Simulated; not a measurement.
# LuBW3: one candidate of a structure search, part 3 of 3

The task: take a trial cell of LuBW3 to zero force and stress.

DFT PBE, scalar-relativistic, plane waves, PAW. The steps go on from the part before.

## 4. Full relaxation

The end of the coarse run is made exact in the group found at a tolerance of 0.06 Å and reduced to its primitive cell.

The input, input.yaml:

```yaml
crystal:
  lattice:
    - [4.3310576299, 0.0, 0.0]
    - [0.0, 4.3310576299, 0.0]
    - [0.0, 0.0, 4.3310576299]
  atoms:
    - { symbol: Lu, position: [0.0, 0.0, 0.0] }
    - { symbol: B, position: [0.5, 0.5, 0.5] }
    - { symbol: W, position: [0.5, 0.5, 0.0] }
    - { symbol: W, position: [0.5, 0.0, 0.5] }
    - { symbol: W, position: [0.0, 0.5, 0.5] }
basis:
  ecutwfc: 420
kpoints:
  mp_grid: { grid: [10, 10, 10] }
hamiltonian:
  xc: pbe
scf:
  occupations: { method: gaussian, width: 0.1 }
output:
  forces: true
  stress: true
  eigenvalues: true
  write_density: true
  write_potential: true
  elf: true
  volumetric_format: npy
relax:
  adjacent_minimum: "off"
  f_tol: 0.01
  max_steps: 80
  cell: { stress_tol: 0.05 }
```

Command:

```console
> dft run input.yaml --threads 1 --pin off --max-ram 2560MiB --backend cpu --events-out ev --progress --plain --runs-dir out
```

Log:

```text
Warning: RAYON_NUM_THREADS=1 ignored (pool sized by the plan → 1); use --threads N
Engine: dft, aarch64-unknown-linux-gnu
Pseudopotentials: kind: paw
Pseudopotential: Lu, paw, valence charge 25, recommended cutoff 420 eV (normal), Lu.paw
Pseudopotential: B, paw, valence charge 3, recommended cutoff 420 eV (normal), B.paw
Pseudopotential: W, paw, valence charge 14, recommended cutoff 420 eV (normal), W.paw
Functional definition: PBE
  parameter kappa = 0.804
  parameter beta = 0.06672455060314922
  exchange = pbe_x(kappa = kappa, mu = beta*pi^2/3)
  correlation = pbe_c(beta = beta)
Crystal: 5 atoms, lattice volume = 81.242 Å³
Basis set: ecut = 420 eV, 1575 PW (Γ), exchange–correlation on 60×60×60 points (8 copies of the dense FFT grid, shifted against one another)
Bands: 42, of which v1, the nominal top of the filled ones, is band 35 counted from 1 (34 counted from 0)
Symmetry: 48 space group operations
Space group: Pm-3m (ITA 221), of the structure as read, at distance tolerance 4.3e-5 Å
k-points: 56 of 1000
Non-local potential: Lu, projectors of the file, l = 0: 3, l = 1: 2, l = 2: 2, l = 3: 3
Non-local potential: B, projectors of the file, l = 0: 2, l = 1: 2, l = 2: 1
Non-local potential: W, projectors of the file, l = 0: 3, l = 1: 2, l = 2: 2, l = 3: 1
PAW form: soft (Blöchl's): semilocal exchange-correlation on the pseudo side does not see the compensation charge
PAW one-centre angular grid: Lu, 590 points (default); XC on 64 Gauss nodes
PAW one-centre angular grid: B, 110 points (default); XC on 64 Gauss nodes
PAW one-centre angular grid: W, 590 points (default); XC on 64 Gauss nodes
Initial density: superposition of atomic densities (neutral atoms: chi_scale 0, normalization atom), corrected by the library's trained network
Initial wavefunctions: pseudopotential atomic-orbital guess
Functional: x = pbe(κ = 0.804, μ = 0.2195149727645171), c = pbe(β = 0.06672455060314922)
SCF iter   1: F=—  HF=-46041.339968 eV  |F-HF|=—  |Δ(HF+E_count)|=         —  Δρ=7.43e-3  dr2=6.09e-2  ethr=1.77e-3  ⟨swp⟩=6.1  Hψ=10710  notcnv=0
preconditioner: auto → Kerker (q_TF=auto, 2.661 Å⁻¹)  [metal: Δε(μ)=0.025 eV  Ē_g=8.439 eV  σ=0.100 eV  W_gap=0.14  n_scr=26 (ndim 8)  ℏωp=27.3 eV  f_vac=0.000  D(μ)=3.78/eV (n_scr^D=26)]
SCF iter   2: F=—  HF=-46041.328257 eV  |F-HF|=—  |Δ(HF+E_count)|=   1.17e-2  Δρ=4.20e-3  dr2=2.05e-2  ethr=8.70e-5  ⟨swp⟩=2.1  Hψ=4289  notcnv=0  defer=2
SCF iter   3: F=—  HF=-46041.323020 eV  |F-HF|=—  |Δ(HF+E_count)|=   5.24e-3  Δρ=7.29e-4  dr2=4.13e-4  ethr=2.94e-5  ⟨swp⟩=2.0  Hψ=3391  notcnv=0  defer=4
SCF iter   4: F=—  HF=-46041.323038 eV  |F-HF|=—  |Δ(HF+E_count)|=   1.78e-5  Δρ=5.61e-4  dr2=2.30e-4  ethr=5.90e-7  ⟨swp⟩=3.0  Hψ=4935  notcnv=0  defer=2
SCF iter   5: F=—  HF=-46041.322827 eV  |F-HF|=—  |Δ(HF+E_count)|=   2.11e-4  Δρ=1.10e-4  dr2=1.25e-5  ethr=3.28e-7  ⟨swp⟩=3.0  Hψ=4556  notcnv=0  defer=2
SCF iter   6: F=—  HF=-46041.322723 eV  |F-HF|=—  |Δ(HF+E_count)|=   1.03e-4  Δρ=2.94e-5  dr2=7.57e-7  ethr=1.79e-8  ⟨swp⟩=2.0  Hψ=4108  notcnv=0  defer=2
SCF iter   7: F=-46041.322723 eV  HF=-46041.322723 eV  |F-HF|=1.29e-8  |Δ(HF+E_count)|=   7.29e-8  Δρ=7.66e-6  dr2=3.18e-8  ethr=1.43e-10  ⟨swp⟩=17.6  Hψ=27051  notcnv=0
SCF 1 converged in 7 iterations: F = -46041.322723 eV  dr2 = 3.18e-8
relax step   1: F+E_penalty+E_count = -46041.32272296 eV  Δ(F+E_penalty+E_count) = +0.000e0 eV  max|allowed force component| = 5.075e-29 eV/Å  Δτ_max = 0.0000 Å  P = +0.199 GPa  Ω = 81.242 Å³  (7 SCF iters, dr2 threshold 1.00e-7 eV, accepted)
Crystal: 5 atoms, lattice volume = 81.410 Å³
Initial density: handed on by an earlier stage of this run
Initial wavefunctions: those handed on with the density
iter 1 solved again at ethr=1.44e-7 eV; its pass at ethr=3.10e-3 eV (dr2=1.01e-4 eV) is discarded
SCF iter   1: F=—  HF=-46041.322741 eV  |F-HF|=—  |Δ(HF+E_count)|=         —  Δρ=2.61e-4  dr2=9.84e-5  ethr=1.44e-7  ⟨swp⟩=2.1  Hψ=10858  notcnv=0
preconditioner: auto → Kerker (q_TF=auto, 2.660 Å⁻¹)  [metal: Δε(μ)=0.008 eV  Ē_g=8.403 eV  σ=0.100 eV  W_gap=0.04  n_scr=26 (ndim 8)  ℏωp=27.3 eV  f_vac=0.000  D(μ)=3.90/eV (n_scr^D=32)]
SCF iter   2: F=—  HF=-46041.322625 eV  |F-HF|=—  |Δ(HF+E_count)|=   1.16e-4  Δρ=1.37e-4  dr2=2.79e-5  ethr=1.41e-7  ⟨swp⟩=2.1  Hψ=3443  notcnv=0
SCF iter   3: F=—  HF=-46041.322616 eV  |F-HF|=—  |Δ(HF+E_count)|=   8.22e-6  Δρ=2.27e-5  dr2=3.39e-7  ethr=3.98e-8  ⟨swp⟩=2.0  Hψ=4056  notcnv=0
SCF iter   4: F=—  HF=-46041.322617 eV  |F-HF|=—  |Δ(HF+E_count)|=   3.56e-8  Δρ=1.21e-5  dr2=1.47e-7  ethr=4.84e-10  ⟨swp⟩=3.0  Hψ=4844  notcnv=0
iter 5 did not close the SCF: its close was put off for the readings that it lacked (scf_convergence_deferred on its scf_iter line)
SCF iter   5: F=-46041.322616 eV  HF=-46041.322616 eV  |F-HF|=8.54e-9  |Δ(HF+E_count)|=   1.75e-7  Δρ=5.05e-6  dr2=1.41e-8  ethr=2.10e-10  ⟨swp⟩=3.0  Hψ=4865  notcnv=0
SCF iter   6: F=-46041.322616 eV  HF=-46041.322616 eV  |F-HF|=1.31e-10  |Δ(HF+E_count)|=   4.23e-9  Δρ=8.39e-7  dr2=6.02e-10  ethr=2.02e-11  ⟨swp⟩=9.0  Hψ=20997  notcnv=0
SCF 2 converged in 6 iterations: F = -46041.322616 eV  dr2 = 6.02e-10
relax step   2: F+E_penalty+E_count = -46041.32261633 eV  Δ(F+E_penalty+E_count) = +1.066e-4 eV  max|allowed force component| = 6.206e-30 eV/Å  Δτ_max = 0.0000 Å  P = -0.222 GPa  Ω = 81.410 Å³  energy of the carried Pulay correction = -9.401e-5 eV  (6 SCF iters, dr2 threshold 9.87e-8 eV, rejected (line search))
Crystal: 5 atoms, lattice volume = 81.321 Å³
iter 1 solved again at ethr=3.94e-8 eV; its pass at ethr=3.10e-3 eV (dr2=2.76e-5 eV) is discarded
SCF iter   1: F=—  HF=-46041.322830 eV  |F-HF|=—  |Δ(HF+E_count)|=         —  Δρ=1.38e-4  dr2=2.74e-5  ethr=3.94e-8  ⟨swp⟩=2.1  Hψ=10768  notcnv=0
preconditioner: auto → Kerker (q_TF=auto, 2.661 Å⁻¹)  [metal: Δε(μ)=0.010 eV  Ē_g=8.411 eV  σ=0.100 eV  W_gap=0.06  n_scr=26 (ndim 8)  ℏωp=27.3 eV  f_vac=0.000  D(μ)=3.89/eV (n_scr^D=32)]
SCF iter   2: F=—  HF=-46041.322733 eV  |F-HF|=—  |Δ(HF+E_count)|=   9.71e-5  Δρ=7.20e-5  dr2=7.67e-6  ethr=3.91e-8  ⟨swp⟩=2.1  Hψ=3428  notcnv=0
SCF iter   3: F=—  HF=-46041.322730 eV  |F-HF|=—  |Δ(HF+E_count)|=   2.66e-6  Δρ=1.02e-5  dr2=8.54e-8  ethr=1.10e-8  ⟨swp⟩=2.0  Hψ=4100  notcnv=0
SCF iter   4: F=—  HF=-46041.322728 eV  |F-HF|=—  |Δ(HF+E_count)|=   2.39e-6  Δρ=2.74e-6  dr2=8.06e-9  ethr=1.22e-10  ⟨swp⟩=2.4  Hψ=4933  notcnv=0
SCF iter   5: F=—  HF=-46041.322728 eV  |F-HF|=—  |Δ(HF+E_count)|=   1.65e-8  Δρ=3.55e-6  dr2=7.02e-9  ethr=1.15e-11  ⟨swp⟩=3.0  Hψ=5209  notcnv=0
SCF iter   6: F=—  HF=-46041.322728 eV  |F-HF|=—  |Δ(HF+E_count)|=   2.66e-9  Δρ=8.11e-7  dr2=4.98e-10  ethr=1.00e-11  ⟨swp⟩=2.0  Hψ=3778  notcnv=0
SCF iter   7: F=—  HF=-46041.322728 eV  |F-HF|=—  |Δ(HF+E_count)|=  1.82e-10  Δρ=2.28e-7  dr2=4.69e-11  ethr=1.00e-12  ⟨swp⟩=7.2  Hψ=17516  notcnv=0
SCF iter   8: F=-46041.322728 eV  HF=-46041.322728 eV  |F-HF|=2.18e-11  |Δ(HF+E_count)|=  1.46e-11  Δρ=5.57e-8  dr2=3.11e-12  ethr=1.00e-12  ⟨swp⟩=7.7  Hψ=13631  notcnv=0
SCF 3 converged in 8 iterations: F = -46041.322728 eV  dr2 = 3.11e-12
relax step   3: F+E_penalty+E_count = -46041.32272754 eV  Δ(F+E_penalty+E_count) = -4.584e-6 eV  max|allowed force component| = 2.188e-29 eV/Å  Δτ_max = 0.0000 Å  P = -0.000 GPa  Ω = 81.321 Å³  energy of the carried Pulay correction = -4.436e-5 eV  (8 SCF iters, accepted)
Initial wavefunctions: pseudopotential atomic-orbital guess (no wavefunctions were taken with the density)
iter 1 solved again at ethr=2.80e-8 eV; its pass at ethr=3.10e-3 eV (dr2=1.96e-5 eV) is discarded
SCF iter   1: F=—  HF=-46041.322875 eV  |F-HF|=—  |Δ(HF+E_count)|=         —  Δρ=3.15e-6  dr2=1.55e-9  ethr=2.80e-8  ⟨swp⟩=5.0  Hψ=19916  notcnv=0
eigensolver tolerance schedule: the retry pair's looser diagonalisation over-reported the residual by 12683.73 of it (diagonalisation noise at 0.13 of the residual, at the tolerance the schedule requests for it); recorded, not acted on — ethr = c·dr2/N_el stays at c = 1.0e-1
preconditioner: auto → Kerker (q_TF=auto, 2.661 Å⁻¹)  [metal: Δε(μ)=0.010 eV  Ē_g=8.409 eV  σ=0.100 eV  W_gap=0.06  n_scr=26 (ndim 8)  ℏωp=27.3 eV  f_vac=0.000  D(μ)=3.89/eV (n_scr^D=32)]
SCF iter   2: F=—  HF=-46041.322780 eV  |F-HF|=—  |Δ(HF+E_count)|=   9.48e-5  Δρ=1.57e-6  dr2=4.50e-10  ethr=2.21e-12  ⟨swp⟩=4.6  Hψ=8625  notcnv=0
SCF iter   3: F=—  HF=-46041.322780 eV  |F-HF|=—  |Δ(HF+E_count)|=  1.09e-10  Δρ=8.67e-7  dr2=1.03e-10  ethr=1.00e-12  ⟨swp⟩=2.0  Hψ=3341  notcnv=0
iter 4 did not close the SCF: its close was put off for the readings that it lacked (scf_convergence_deferred on its scf_iter line)
SCF iter   4: F=-46041.322780 eV  HF=-46041.322780 eV  |F-HF|=7.28e-12  |Δ(HF+E_count)|=  6.55e-11  Δρ=3.81e-7  dr2=2.58e-11  ethr=1.00e-12  ⟨swp⟩=2.0  Hψ=2816  notcnv=0
iter 5 did not close the SCF: its close was put off for the readings that it lacked (scf_convergence_deferred on its scf_iter line)
SCF iter   5: F=-46041.322780 eV  HF=-46041.322780 eV  |F-HF|=1.46e-11  |Δ(HF+E_count)|=  2.18e-11  Δρ=1.10e-7  dr2=4.31e-12  ethr=1.00e-12  ⟨swp⟩=1.1  Hψ=2363  notcnv=0
iter 6 did not close the SCF: its close was put off for the readings that it lacked (scf_convergence_deferred on its scf_iter line)
SCF iter   6: F=-46041.322780 eV  HF=-46041.322780 eV  |F-HF|=1.46e-11  |Δ(HF+E_count)|=  7.28e-12  Δρ=2.56e-8  dr2=2.98e-13  ethr=1.00e-12  ⟨swp⟩=1.1  Hψ=2360  notcnv=0
iter 7 did not close the SCF: its close was put off for the readings that it lacked (scf_convergence_deferred on its scf_iter line)
SCF iter   7: F=-46041.322780 eV  HF=-46041.322780 eV  |F-HF|=2.91e-11  |Δ(HF+E_count)|=  2.18e-11  Δρ=1.83e-8  dr2=2.42e-13  ethr=1.00e-12  ⟨swp⟩=1.2  Hψ=2365  notcnv=0
SCF iter   8: F=-46041.322780 eV  HF=-46041.322780 eV  |F-HF|=1.46e-11  |Δ(HF+E_count)|=    0.00e0  Δρ=9.79e-9  dr2=7.74e-14  ethr=1.00e-12  ⟨swp⟩=6.1  Hψ=13711  notcnv=0
SCF 4 converged in 8 iterations: F = -46041.322780 eV  dr2 = 7.74e-14
relax step   4: F+E_penalty+E_count = -46041.32277990 eV  Δ(F+E_penalty+E_count) = -5.236e-5 eV  max|allowed force component| = 2.808e-29 eV/Å  Δτ_max = 0.0000 Å  P = -0.000 GPa  Ω = 81.321 Å³  stress off target by 5.43e-5 GPa  SCF on the basis re-selected at this cell (its energy is not comparable with the rows above)  (8 SCF iters)
basis re-selected at this cell: Δ(F+E_penalty+E_count) = -5.236e-5 eV, ΔP = +0.000 GPa vs the last step (what re-selecting the basis moved, of the pressure what is left beyond the Pulay correction that the steps carried, after the strain that the cell walked since its last selection, with what the two solves' SCF thresholds leave and, on support functions, any second-order correction that the steps lacked; it is no measure of the basis error at this ecutwfc). This SCF's stress stands 5.43e-5 GPa from its target on what of the cell is left free (relax.cell.stress_tol is 5.00e-2 GPa) and its largest allowed force component is 2.81e-29 eV/Å (relax.f_tol is 1.00e-2 eV/Å): within both
SCF converged after 8 iterations
Free energy (F): -46041.322780 eV
Harris-Foulkes:  -46041.322780 eV  (|F-HF|=1.46e-11)
Internal energy: -46041.303331 eV  (E = F + TS)
E sigma→0 (E₀):  -46041.313055 eV
Entropy (-TS):   -0.019449 eV (-3.890 meV/atom)
Fermi energy:    18.352144 eV
--- Per-component energies (eV) ---
  E_band       = -222.319189
  E_kinetic    = 1818.715948
  E_local      = -8577.307702  (includes V_loc(G=0)·N_el)
  E_nonlocal   = 588.438333
  E_hartree    = 3493.033132
  E_xc         = -1050.871135
  E_vxc        = -1012.436108  (∫ρ·V_xc dr)
  E_paw        = -33140.029851  (= ΣΔE_a)
  E_vpaw       = -25.795757  (= ΣTr[D̂ρ^β])
  E_aug_tail   = -0.000158  (compensation charges beyond the density's cutoff)
  E_ewald      = -9173.281898
  E_smearing   = -0.019449  (= −TS)
  E_closure    = -0.000000  (closes the sum)
  Σ components = -46041.322780   (vs F -46041.322780, Δ=0.00e0)
--- Forces (eV/Å), atoms counted from 1 ---
  atom   1  Lu    -0.00000000     0.00000000     0.00000000
  atom   2  B      0.00000000     0.00000000     0.00000000
  atom   3  W      0.00000000     0.00000000    -0.00000000
  atom   4  W     -0.00000000     0.00000000     0.00000000
  atom   5  W      0.00000000     0.00000000    -0.00000000
  max |Σ_I F_I| component: 9.47e-30 eV/Å
--- Stress (GPa, compression-positive) ---
       -0.000054      -0.000000       0.000000
       -0.000000      -0.000054       0.000000
       -0.000000       0.000000      -0.000054
  P = ⅓ Tr σ = -0.0001 GPa (-0.001 kbar)
--- Band table (eV; the first three rows and the last of 56) ---
  k-point 0: bands = ["-55.2898", "-55.2479", "-55.2479", "-36.4552", "-19.7225", "-19.7225", "-19.7225", "-19.4802", "-19.4802", "-19.4802", "-19.3195", "-19.3195", "-19.3195", "-7.2042", "-7.2042", "-7.2042", "8.0877", "12.5260", "14.5228", "14.5228", "14.6787", "14.6787", "14.6787", "14.6821", "14.6821", "14.6821", "14.6884", "15.0317", "15.0317", "15.0317", "17.9881", "17.9881", "17.9881", "18.5064", "18.5064", "18.5064", "20.1741", "20.1741", "22.0905", "22.6523", "22.6523", "22.6523"]
  k-point 1: bands = ["-55.2889", "-55.2488", "-55.2479", "-36.4553", "-19.7169", "-19.7169", "-19.7132", "-19.4819", "-19.4819", "-19.4808", "-19.3295", "-19.3236", "-19.3236", "-7.2094", "-7.2052", "-7.2052", "8.1836", "12.6185", "14.5342", "14.5912", "14.6737", "14.6766", "14.6766", "14.6801", "14.6801", "14.7032", "14.7141", "15.0804", "15.0804", "15.0968", "17.4722", "17.8483", "17.8483", "18.4025", "18.6269", "18.6269", "20.1620", "20.1919", "21.9153", "22.6529", "22.6558", "22.6558"]
  k-point 2: bands = ["-55.2863", "-55.2514", "-55.2479", "-36.4553", "-19.7011", "-19.7011", "-19.6858", "-19.4871", "-19.4871", "-19.4822", "-19.3586", "-19.3346", "-19.3346", "-7.2232", "-7.2081", "-7.2081", "8.4587", "12.8684", "14.5371", "14.6353", "14.6485", "14.6715", "14.6715", "14.6773", "14.6773", "14.7401", "14.9704", "15.2172", "15.2172", "15.2682", "16.5171", "17.5614", "17.5614", "18.1207", "18.8680", "18.8680", "19.7748", "20.2334", "21.3963", "22.6544", "22.6625", "22.6625"]
  k-point 55: bands = ["-55.2618", "-55.2618", "-55.2618", "-36.4544", "-19.8708", "-19.6840", "-19.6840", "-19.6840", "-19.3505", "-19.3505", "-19.3505", "-19.3065", "-19.3065", "-7.2213", "-7.2213", "-7.2213", "12.1348", "12.1348", "12.1348", "13.0416", "14.5234", "14.6787", "14.6787", "14.6787", "14.6870", "14.6870", "14.6870", "14.7056", "16.8038", "16.8038", "16.8038", "17.7403", "17.7403", "17.7403", "19.1287", "19.1287", "19.1529", "19.1529", "19.1529", "22.0969", "22.0969", "22.0969"]
--- Relaxed structure (3 steps of the walk, 2 accepted, 1 SCFs on fresh bases) ---
  F+E_penalty+E_count = -46041.32277990 eV   max|allowed force component| = 2.808e-29 eV/Å   (the final SCF, on the basis selected at the relaxed cell)
  cell:  # Å, volume = 81.3213 Å³
    - [4.332462732246348, 0.0, 0.0]
    - [0.0, 4.332462732246348, 2.5679065925163143e-34]
    - [0.0, 2.5679065925163143e-34, 4.332462732246348]
  atoms:
    - { symbol: Lu, position: [-3.681183814405572e-46, 4.212844832233427e-49, -1.7525434502091077e-47] }
    - { symbol: B, position: [0.5, 0.5, 0.5] }
    - { symbol: W, position: [0.5, 0.5, 2.6941468277729332e-48] }
    - { symbol: W, position: [0.5, -6.31841577465795e-48, 0.5] }
    - { symbol: W, position: [6.664720524593288e-47, 0.5, 0.5] }
```

It took 53 s on 1 thread of Arm Neoverse V2, shared host; peak memory 0.46 GiB.

The steps of the relaxation:

| step | energy from step 1 (eV/cell) | largest force component (eV/Å) | pressure (GPa) | volume (Å³) |
| --- | --- | --- | --- | --- |
| 1 | 0.0000 | 0.0000 | 0.20 | 81.24 |
| 2 | 0.0001 | 0.0000 | -0.22 | 81.41 |
| 3 | 0.0000 | 0.0000 | 0.00 | 81.32 |
| 4 | -0.0001 | 0.0000 | 0.00 | 81.32 |

Step 1 is the start. Step 4 repeats the geometry before it on a plane-wave basis chosen anew for that cell, so its energy need not be comparable with the rows above. Step 2 was tried and not accepted.

|  | before | after | change |
| --- | --- | --- | --- |
| a (Å) | 4.331 | 4.332 | 0.0 % |
| b (Å) | 4.331 | 4.332 | 0.0 % |
| c (Å) | 4.331 | 4.332 | 0.0 % |
| volume (Å³/atom) | 16.25 | 16.26 | +0.1 % |
| shortest distance (Å) | 2.166 | 2.166 | 0.0 % |
| space group (0.01 Å) | Pm-3m | Pm-3m | same |

Forces and stress were held to the start's 48 operations: a distortion of lower symmetry was not tested.

Density in a lattice plane of the grid's cell (edges 4.33 and 4.33 Å, at 0.500 of the third edge), which holds B and W.

Values in e/Å³, 12 rows by 12 columns:
```
0.15 0.17 0.22 0.41 1.71 4.52 5.29 4.52 1.71 0.41 0.22 0.17
0.22 0.22 0.23 0.31 0.66 1.77 2.63 1.77 0.66 0.31 0.23 0.22
0.51 0.41 0.31 0.30 0.39 0.59 0.74 0.59 0.39 0.30 0.31 0.41
2.51 1.71 0.66 0.39 0.46 0.61 0.70 0.61 0.46 0.39 0.66 1.71
5.18 4.52 1.77 0.59 0.61 0.76 0.69 0.76 0.61 0.59 1.77 4.52
3.55 5.29 2.63 0.74 0.70 0.69 0.25 0.69 0.70 0.74 2.63 5.29
5.18 4.52 1.77 0.59 0.61 0.76 0.69 0.76 0.61 0.59 1.77 4.52
2.51 1.71 0.66 0.39 0.46 0.61 0.70 0.61 0.46 0.39 0.66 1.71
0.51 0.41 0.31 0.30 0.39 0.59 0.74 0.59 0.39 0.30 0.31 0.41
0.22 0.22 0.23 0.31 0.66 1.77 2.63 1.77 0.66 0.31 0.23 0.22
0.15 0.17 0.22 0.41 1.71 4.52 5.29 4.52 1.71 0.41 0.22 0.17
0.14 0.15 0.22 0.51 2.51 5.18 3.55 5.18 2.51 0.51 0.22 0.15
```
Columns run along the first of these edges and rows up along the second, over one cell in 12 and 12 even steps from the bottom left corner. Atoms in the plane (fractional): B at (0.50, 0.50), W at (0.50, 0.00), W at (0.00, 0.50).

ELF in the same plane.

Ten even steps from ' ' (0.00) to '@' (0.70):
```
++++**++++----++%%@@%%==::==%%@@%%++----++++**++
++++****++==----**%%@@@@%%@@@@%%**----==++****++
++++++**++==------**%%@@@@@@%%**------==++**++++
========++++==------==++**++==------==++++======
----------==++++==================++++==--------
****==------++**##################**++------==**
@@@@%%**----==**%%@@@@%%%%%%@@@@%%**==----**%%@@
%%@@@@%%**--==##@@@@##++==++##@@@@##==--**%%@@@@
::==%%@@%%++==##%%##==..  ..==##%%##==++%%@@%%==
  ..##@@%%++==##%%**::      ::**%%##==++%%@@##..
::==%%@@%%++==##%%##==..  ..==##%%##==++%%@@%%==
%%@@@@%%**--==##@@@@##++==++##@@@@##==--**%%@@@@
@@@@%%**----==**%%@@@@%%%%%%@@@@%%**==----**%%@@
****==------++**##################**++------==**
----------==++++==================++++==--------
========++++==------==++**++==------==++++======
++++++**++==------**%%@@@@@@%%**------==++**++++
++++****++==----**%%@@@@%%@@@@%%**----==++****++
++++**++++----++%%@@%%==::==%%@@%%++----++++**++
++++++++==----++%%@@**..  ..**@@%%++----==++++++
```
Columns run along the first of these edges and rows up along the second, over one cell in 24 and 20 even steps from the bottom left corner. Atoms in the plane (fractional): B at (0.50, 0.50), W at (0.50, 0.00), W at (0.00, 0.50).

Both are smooth fields of the valence electrons: close to the nuclei they are not physical.

The highest ELF values outside the cores: 0.70 beside B, off the lines to its neighbours, 0.8 Å from B; 0.56 between the atoms, 1.7 Å from B.

## 5. Outcome

What follows sums up all 3 parts. Changes of volume or cell count from the first structure of part 1.

| quantity | value |
| --- | --- |
| symmetry at the end (tolerance 0.05 Å) | space group Pm-3m (No. 221) |
| conventional cell | a = 4.332 Å, b = 4.332 Å, c = 4.332 Å, α = 90.00°, β = 90.00°, γ = 90.00° |
| volume | 16.26 Å³/atom |
| energy over the elements | +0.30 eV/atom |
| gap on the mesh | none (metal) |

**Reading.** The symmetry goes from space group R3m (No. 160) to space group Pm-3m (No. 221), and the volume per atom grows by 16.6 % from the first guess. With a positive formation energy it can't be a ground state. No finished test with a distortion of lower symmetry is shown, so the end may be a saddle point. Spin-orbit coupling is left out for Lu, W.
